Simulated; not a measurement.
**CdAu: single points about a listed cell**

Aim: see how energy, forces, stress and gap of CdAu answer to moves of single atoms, random distortions, further strains and shifts, swapped elements. Nothing is relaxed unless a step says so.

The COD cell was measured well above room temperature, so it is larger than a cold one.

Program: an electronic-structure code. Level of theory: DFT PBE, scalar-relativistic, plane waves, PAW. These are calculated values, not measurements.

1 further run of the same task is left out (set aside as unsound or not needed).

## Step 1: Starting point

Symmetry: Pm-3m, No. 221, cubic system. The conventional cell has a = 3.340 Å, b = 3.340 Å, c = 3.340 Å, α = 90.00°, β = 90.00°, γ = 90.00°. Around Cd (site symmetry m-3m) lie 8 Au at 2.89 Å. Au (site symmetry m-3m) has 8 Cd at 2.89 Å as nearest neighbours.

Structure file:

```cif
data_structure
_symmetry_space_group_name_H-M 'Pm-3m'
_symmetry_Int_Tables_number 221
_cell_length_a 3.3400
_cell_length_b 3.3400
_cell_length_c 3.3400
_cell_angle_alpha 90.000
_cell_angle_beta 90.000
_cell_angle_gamma 90.000
_cell_volume 37.26
loop_
_atom_site_label
_atom_site_type_symbol
_atom_site_symmetry_multiplicity
_atom_site_Wyckoff_symbol
_atom_site_fract_x
_atom_site_fract_y
_atom_site_fract_z
_atom_site_occupancy
Cd1 Cd 1 b 0.50000 0.50000 0.50000 1
Au1 Au 1 a 0.00000 0.00000 0.00000 1
```

The structure comes from the Crystallography Open Database.

## Step 2: A distortion of lower symmetry

The change: strain xx, yy, zz, yz, xz, xy = -4.2, +0.9, +2.7, +1.9, +1.4, +1.4 %.

The input, input.yaml:

```yaml
crystal:
  lattice:
    - [3.2006552, 0.045424, 0.0451234]
    - [0.045424, 3.3716632, 0.0648962]
    - [0.0451234, 0.0648962, 3.4304472]
  atoms:
    - { symbol: Cd, position: [0.5, 0.5, 0.5] }
    - { symbol: Au, position: [0.0, 0.0, 0.0] }
basis:
  ecutwfc: 420
kpoints:
  mp_grid: { grid: [12, 12, 12] }
hamiltonian:
  xc: pbe
scf:
  occupations: { method: gaussian, width: 0.1 }
output:
  forces: true
  stress: true
  eigenvalues: true
  populations: true
```

The run is started by

```bash
$ dft run input.yaml --threads 1 --pin off --max-ram 1331MiB --backend cpu --events-out ev --progress --plain --runs-dir out
```

The log of the run, shortened:

```text
Warning: RAYON_NUM_THREADS=1 ignored (pool sized by the plan → 1); use --threads N
[...]
Pseudopotentials: kind: paw
Pseudopotential: Cd, paw, valence charge 20, recommended cutoff 420 eV (normal), Cd.paw
Pseudopotential: Au, paw, valence charge 19, recommended cutoff 420 eV (normal), Au.paw
Functional definition: PBE
[...]
Crystal: 2 atoms, lattice volume = 36.993 Å³
Basis set: ecut = 420 eV, 727 PW (Γ), exchange–correlation on 48×48×48 points (8 copies of the dense FFT grid, shifted against one another)
Bands: 24, of which v1, the nominal top of the filled ones, is band 20 counted from 1 (19 counted from 0)
Symmetry: 2 space group operations
Space group: P-1 (ITA 2), of the structure as read, at distance tolerance 3.3e-5 Å
k-points: 868 of 1728
[...]
SCF iter   1: F=—  HF=-21404.092863 eV  |F-HF|=—  |Δ(HF+E_count)|=         —  Δρ=2.09e-3  dr2=1.72e-3  ethr=1.77e-3  ⟨swp⟩=5.4  Hψ=79780  notcnv=0
[...]
SCF iter   6: F=-21404.093338 eV  HF=-21404.093338 eV  |F-HF|=2.26e-10  |Δ(HF+E_count)|=   1.40e-8  Δρ=5.75e-6  dr2=7.33e-9  ethr=2.56e-10  ⟨swp⟩=5.1  Hψ=67234  notcnv=0
[...]
SCF converged after 6 iterations
Free energy (F): -21404.093338 eV
[...]
E sigma→0 (E₀):  -21404.092261 eV
Entropy (-TS):   -0.002155 eV (-1.077 meV/atom)
Fermi energy:    18.281929 eV
[...]
--- Forces (eV/Å), atoms counted from 1 ---
  atom   1  Cd     0.00000000     0.00000000     0.00000000
  atom   2  Au     0.00000000     0.00000000     0.00000000
[...]
--- Stress (GPa, compression-positive) ---
        5.786578      -0.940610      -0.945671
       -0.940610       5.617186      -1.862084
       -0.945671      -1.862084       5.648932
  P = ⅓ Tr σ = 5.6842 GPa (56.842 kbar)
--- Band table (eV; the first three rows and the last of 868) ---
  k-point 0: bands = ["-87.6064", "-84.6183", "-45.6763", "-45.6740", "-45.6705", "-39.0610", "-39.0441", "-39.0207", "8.5870", "8.7323", "8.8000", "9.4125", "9.4918", "9.6160", "13.1660", "13.3902", "14.5413", "14.6253", "14.6639", "22.2697", "22.7594", "24.2207", "26.2238", "29.6409"]
[...]
--- Löwdin populations: 2 sites ---
  site symbol       q [e]
     0     Cd     19.1822
     1     Au     19.1924
  spilling = 0.016036 (of n_electrons = 39.000000)
```

It took 32 s on 1 thread of an Arm CPU, shared host; peak memory 0.8 GiB.

Site by site:

| atom | Löwdin electrons |
| --- | --- |
| Cd1 | 19.18 |
| Au2 | 19.19 |

The Löwdin counts miss 0.63 of the 39 electrons, which the atomic orbitals do not span, so they are no charges.

## Step 3: A random distortion, cell strained

The change: strain xx, yy, zz, yz, xz, xy = -0.7, +1.2, +0.6, +0.3, -0.1, +3.0 %; atoms moved by 0.03 Å root mean square, at most 0.03 Å.

The input, input.yaml:

```yaml
crystal:
  lattice:
    - [3.3158184, 0.1002, -0.0039746]
    - [0.1002, 3.379746, 0.0103874]
    - [-0.0039746, 0.0103874, 3.3613092]
  atoms:
    - { symbol: Cd, position: [0.5033622754, 0.4960928144, 0.5073562874] }
    - { symbol: Au, position: [-0.0033622754, 0.0039071856, -0.0073562874] }
basis:
  ecutwfc: 420
kpoints:
  mp_grid: { grid: [12, 12, 12] }
hamiltonian:
  xc: pbe
scf:
  occupations: { method: gaussian, width: 0.1 }
output:
  forces: true
  stress: true
  eigenvalues: true
```

The run is started by

```bash
$ dft run input.yaml --threads 1 --pin off --max-ram 1331MiB --backend cpu --events-out ev --progress --plain --runs-dir out
```

The log of the run, shortened:

```text
Warning: RAYON_NUM_THREADS=1 ignored (pool sized by the plan → 1); use --threads N
[...]
[... 4 set-up lines as earlier in the session ...]
[...]
Crystal: 2 atoms, lattice volume = 37.635 Å³
Basis set: ecut = 420 eV, 741 PW (Γ), exchange–correlation on 48×48×48 points (8 copies of the dense FFT grid, shifted against one another)
Bands: 24, of which v1, the nominal top of the filled ones, is band 20 counted from 1 (19 counted from 0)
Symmetry: 1 space group operations
Space group: P1 (ITA 1), of the structure as read, at distance tolerance 3.4e-5 Å
k-points: 868 of 1728 (time reversal used)
[...]
SCF iter   1: F=—  HF=-21404.098955 eV  |F-HF|=—  |Δ(HF+E_count)|=         —  Δρ=1.96e-3  dr2=1.53e-3  ethr=1.77e-3  ⟨swp⟩=5.4  Hψ=79922  notcnv=0
[...]
SCF iter   6: F=-21404.099512 eV  HF=-21404.099512 eV  |F-HF|=3.71e-10  |Δ(HF+E_count)|=   9.99e-9  Δρ=4.51e-6  dr2=3.74e-9  ethr=2.30e-10  ⟨swp⟩=3.3  Hψ=80609  notcnv=0
[...]
SCF converged after 6 iterations
Free energy (F): -21404.099512 eV
[...]
E sigma→0 (E₀):  -21404.098074 eV
Entropy (-TS):   -0.002877 eV (-1.438 meV/atom)
Fermi energy:    17.883156 eV
[...]
--- Forces (eV/Å), atoms counted from 1 ---
  atom   1  Cd    -0.11959708     0.13764694    -0.20309375
  atom   2  Au     0.11959351    -0.13764312     0.20308792
[...]
--- Stress (GPa, compression-positive) ---
        3.957652      -2.959763       0.358021
       -2.959763       3.865475      -0.460671
        0.358021      -0.460671       3.912601
  P = ⅓ Tr σ = 3.9119 GPa (39.119 kbar)
--- Band table (eV; the first three rows and the last of 868) ---
  k-point 0: bands = ["-87.9572", "-84.9856", "-46.0444", "-46.0413", "-46.0381", "-39.4111", "-39.3939", "-39.3739", "8.3362", "8.4365", "8.4537", "9.0447", "9.1475", "9.2245", "12.9330", "12.9866", "14.1906", "14.2186", "14.2713", "22.4000", "22.5544", "22.9853", "25.8379", "29.4152"]
[...]
```

Run time: 50 s. Hardware: 1 thread of an Arm CPU, shared host; peak memory 0.96 GiB.

Sizes of the forces (eV/Å): Cd1 0.27, Au2 0.27.

## Step 4: Substitution of an element, cell strained: Au → W, first probe

The change: W takes all sites of Au, and lengths are scaled by 1.056 as a first guess of the size; strain xx, yy, zz, yz, xz, xy = -1.7, -1.7, -1.7, +0.0, +0.0, +0.0 %.

The input, input.yaml:

```yaml
crystal:
  lattice:
    - [3.4676937349, 0.0, 0.0]
    - [0.0, 3.4676937349, 0.0]
    - [0.0, 0.0, 3.4676937349]
  atoms:
    - { symbol: Cd, position: [0.5, 0.5, 0.5] }
    - { symbol: W, position: [0.0, 0.0, 0.0] }
basis:
  ecutwfc: 420
kpoints:
  mp_grid: { grid: [6, 6, 6] }
hamiltonian:
  xc: pbe
scf:
  occupations: { method: gaussian, width: 0.1 }
output:
  forces: true
  stress: true
  eigenvalues: true
```

The run is started by

```bash
$ dft run input.yaml --threads 1 --pin off --max-ram 1331MiB --backend cpu --events-out ev --progress --plain --runs-dir out
```

The log of the run, shortened:

```text
[...]
SCF converged after 6 iterations
Free energy (F): -18636.519243 eV
[...]
E sigma→0 (E₀):  -18636.511299 eV
Entropy (-TS):   -0.015887 eV (-7.944 meV/atom)
Fermi energy:    15.415688 eV
[...]
--- Forces (eV/Å), atoms counted from 1 ---
  atom   1  Cd     0.00000000    -0.00000000     0.00000000
  atom   2  W     -0.00000000     0.00000000     0.00000000
[...]
--- Stress (GPa, compression-positive) ---
      -18.563352       0.000000       0.000000
        0.000000     -18.563352       0.000000
        0.000000       0.000000     -18.563352
  P = ⅓ Tr σ = -18.5634 GPa (-185.634 kbar)
--- Band table (eV; the first three rows and the last of 20) ---
  k-point 0: bands = ["-86.8845", "-58.8481", "-47.9195", "-47.9195", "-47.9195", "-22.9722", "-22.9722", "-22.9722", "6.8095", "6.8095", "7.2172", "7.3153", "7.3153", "7.3153", "14.0166", "14.0166", "16.7609", "16.7609", "16.7609", "20.6176", "20.6176"]
[...]
```

It took 0.99 s on 1 thread of an Arm CPU, shared host; peak memory 0.35 GiB.

## Step 5: Substitution of an element, cell strained: Au → W

input.yaml, as its differences from that of step 4:

```diff
@@ -11,3 +11,3 @@
 kpoints:
-  mp_grid: { grid: [6, 6, 6] }
+  mp_grid: { grid: [12, 12, 12] }
 hamiltonian:
@@ -20 +20,2 @@
   eigenvalues: true
+  populations: true
```

The run is started by

```bash
$ dft run input.yaml --threads 1 --pin off --max-ram 1331MiB --backend cpu --events-out ev --progress --plain --runs-dir out
```

The log of the run, shortened:

```text
Warning: RAYON_NUM_THREADS=1 ignored (pool sized by the plan → 1); use --threads N
[...]
[... 2 set-up lines as earlier in the session ...]
Pseudopotential: W, paw, valence charge 14, recommended cutoff 420 eV (normal), W.paw
[... 1 set-up line as earlier in the session ...]
[...]
Crystal: 2 atoms, lattice volume = 41.699 Å³
Basis set: ecut = 420 eV, 799 PW (Γ), exchange–correlation on 48×48×48 points (8 copies of the dense FFT grid, shifted against one another)
Bands: 21, of which v1, the nominal top of the filled ones, is band 17 counted from 1 (16 counted from 0)
Symmetry: 48 space group operations
Space group: Pm-3m (ITA 221), of the structure as read, at distance tolerance 3.5e-5 Å
k-points: 84 of 1728
[...]
SCF iter   1: F=—  HF=-18636.508195 eV  |F-HF|=—  |Δ(HF+E_count)|=         —  Δρ=3.65e-3  dr2=2.45e-3  ethr=1.77e-3  ⟨swp⟩=5.2  Hψ=6783  notcnv=0
[...]
SCF iter   6: F=-18636.509236 eV  HF=-18636.509236 eV  |F-HF|=5.82e-10  |Δ(HF+E_count)|=   3.67e-8  Δρ=6.40e-6  dr2=1.29e-8  ethr=2.94e-10  ⟨swp⟩=4.9  Hψ=6366  notcnv=0
[...]
SCF converged after 6 iterations
Free energy (F): -18636.509236 eV
[...]
E sigma→0 (E₀):  -18636.501250 eV
Entropy (-TS):   -0.015972 eV (-7.986 meV/atom)
Fermi energy:    15.423893 eV
[...]
--- Forces (eV/Å), atoms counted from 1 ---
  atom   1  Cd     0.00000000    -0.00000000     0.00000000
  atom   2  W     -0.00000000     0.00000000    -0.00000000
[...]
--- Stress (GPa, compression-positive) ---
      -18.228571       0.000000       0.000000
       -0.000000     -18.228571       0.000000
        0.000000       0.000000     -18.228571
  P = ⅓ Tr σ = -18.2286 GPa (-182.286 kbar)
--- Band table (eV; the first three rows and the last of 84) ---
[... band rows left out ...]
[...]
--- Löwdin populations: 2 sites ---
  site symbol       q [e]
     0     Cd     19.0410
     1      W     14.3720
  spilling = 0.017265 (of n_electrons = 34.000000)
```

Run time: 3.6 s. Hardware: 1 thread of an Arm CPU, shared host; peak memory 0.4 GiB.

Per atom:

| atom | Löwdin electrons |
| --- | --- |
| Cd1 | 19.04 |
| W2 | 14.37 |

The Löwdin counts miss 0.59 of the 34 electrons, which the atomic orbitals do not span, so they are no charges.

[end of part 1 of 2]
